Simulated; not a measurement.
**AsH2+ (triplet): inputs that go wrong at distance As1–H2 = 2.808 Å**

3 inputs are run for AsH2+ (triplet) as typed; the log has to tell whether the result can be used and what must change.

The runs use an electronic-structure code, Gaussian basis; the settings change from run to run.

14 further runs of the same task are left out: 12 that didn't finish, 2 set aside as unsound or not needed.

## (1) The system

The geometry derives from a PBE0/def2-TZVP stationary point (not a proven minimum). One bond is set to the value named and the two fragments are kept rigid. No spin-orbit coupling is included. The filled d shell of As may be among the frozen orbitals whatever the setting's name suggests; the logs give the count.

3 atoms, charge 1, spin multiplicity 3.

Atoms are counted from 1 here; the program's logs count them from 0.

Bond lengths: As1–H3 1.511 Å.

## (2) Attempt 1

in.yaml reads:

```yaml
crystal:
  periodic: [false, false, false]
  atoms:
    - {symbol: As, position_ang: [0.000000, -0.027290, 0.014881]}
    - {symbol: H, position_ang: [0.000000, 1.326920, -2.444993]}
    - {symbol: H, position_ang: [0.000000, 0.701605, 1.338892]}
basis:
  gaussian: {orbitals: def2-TZVP, fitting: {mean_field: def2-universal-jkfit}}
total_charge: 1
magnetization: {spin_polarized: false, initial_magnetization: 3}
correlation: {method: mp2, electrons: valence}
output: {forces: true}
```

The run is started by

```sh
dft run in.yaml --threads 1 --pin off --events-out ev --progress --plain --max-ram 2393MiB
```

The program printed:

```text
Error: a molecule whose nuclei and cores have a total charge of 35 cannot have a net charge of 1 together with 3 unpaired electrons
```

Run time: 0.06 s. Hardware: 1 thread of Intel Xeon at 2.50GHz, shared host.

Diagnosis: The run was refused. The number of unpaired electrons doesn't fit the electron count. To mend it, make charge and initial_magnetization agree.

## (3) Attempt 2

in.yaml reads:

```yaml
crystal:
  periodic: [false, false, false]
  atoms:
    - {symbol: As, position_ang: [0.000000, -0.027290, 0.014881]}
    - {symbol: H, position_ang: [0.000000, 1.326920, -2.444993]}
    - {symbol: H, position_ang: [0.000000, 0.701605, 1.338892]}
basis:
  gaussian: {orbitals: "6-31G*"}
total_charge: 1
magnetization: {spin_polarized: false, initial_magnetization: 2}
correlation: {active_space: {ras: {orbitals: [7, 2, 21], electrons: 36, max_holes: 2, max_particles: 2}, fixed_orbitals: true}}
```

Launched as before.

The program printed:

```text
Functional definition: HF
  name "HF"
  cite "Fock, Z. Phys. 61, 126 (1930) doi:10.1007/BF01340294"
  parent pbe
  exchange = exact_x
  correlation = 0
395 factors; integrals over basis functions are off by at most 5.8e-4 eV
mean field evaluation 1: about -60804.5822 eV, gradient 1.2e1 eV
mean field evaluation 2: about -60804.5822 eV, gradient 1.2e1 eV
mean field evaluation 4: about -60806.8878 eV, gradient 3.8e0 eV
mean field evaluation 8: about -60807.2990 eV, gradient 2.0e-1 eV
mean field evaluation 16: about -60807.0326 eV, gradient 9.8e-4 eV
mean field evaluation 32: about -60807.1589 eV, gradient 1.7e0 eV
mean field -60807.30008985 eV, -2234.6270616337 hartree, gradient 2.0e-6 eV, S^2 2.000000; 7 other end points of the search recorded, 0 dependent functions left out
reference -60807.30008985 eV, -2234.6270616337 hartree; 18, 16 occupied and 21, 23 virtual orbitals, 395 factors
Error: 36 electrons in 30 orbitals form no window around the highest filled level of the reference
```

It took 2.8 s on 1 thread of Intel Xeon at 2.50GHz, shared host.

Diagnosis: The run stopped with an error. The electron count of the restricted space is wrong. Cure: count the correlated electrons again.

## (4) Attempt 3

in.yaml reads:

```yaml
crystal:
  periodic: [false, false, false]
  atoms:
    - {symbol: As, position_ang: [0.000000, -0.027290, 0.014881]}
    - {symbol: H, position_ang: [0.000000, 1.326920, -2.444993]}
    - {symbol: H, position_ang: [0.000000, 0.701605, 1.338892]}
basis:
  gaussian: {orbitals: def2-SVP}
total_charge: 1
magnetization: {spin_polarized: false, initial_magnetization: 2}
correlation: {active_space: {ras: {orbitals: [2, 2, 24], electrons: 3, max_holes: 2, max_particles: 2}, fixed_orbitals: true}}
```

The command is unchanged.

The program printed:

```text
Functional definition: HF
  name "HF"
  cite "Fock, Z. Phys. 61, 126 (1930) doi:10.1007/BF01340294"
  parent pbe
  exchange = exact_x
  correlation = 0
418 factors; integrals over basis functions are off by at most 1.2e-3 eV
mean field evaluation 1: about -60805.1697 eV, gradient 1.1e1 eV
mean field evaluation 2: about -60805.1736 eV, gradient 1.1e1 eV
mean field evaluation 4: about -60807.3038 eV, gradient 3.7e0 eV
mean field evaluation 8: about -60807.7272 eV, gradient 8.6e-1 eV
mean field evaluation 16: about -60807.2392 eV, gradient 5.0e0 eV
mean field evaluation 32: about -60807.7372 eV, gradient 1.2e-1 eV
mean field -60807.74175067 eV, -2234.6432923696 hartree, gradient 5.6e-6 eV, S^2 2.000000; 7 other end points of the search recorded, 0 dependent functions left out
reference -60807.74175067 eV, -2234.6432923696 hartree; 18, 16 occupied and 24, 26 virtual orbitals, 418 factors
Error: 3 electrons in 28 orbitals form no window around the highest filled level of the reference
```

Run time: 3 s. Hardware: 1 thread of Intel Xeon at 2.50GHz, shared host.

**Diagnosis.** The run stopped with an error. The electron count of the restricted space is wrong. To mend it, count the correlated electrons again.

## (5) How the runs ended

```tsv
attempt	level	ended	cause	time
1	MP2 on ROHF/def2-TZVP	refused	the number of unpaired electrons doesn't fit the electron count	0.06 s
2	CISD/6-31G*	stopped by an error	the electron count of the restricted space is wrong	2.8 s
3	CISD/def2-SVP	stopped by an error	the electron count of the restricted space is wrong	3 s
```

1 refused, 2 stopped by an error.
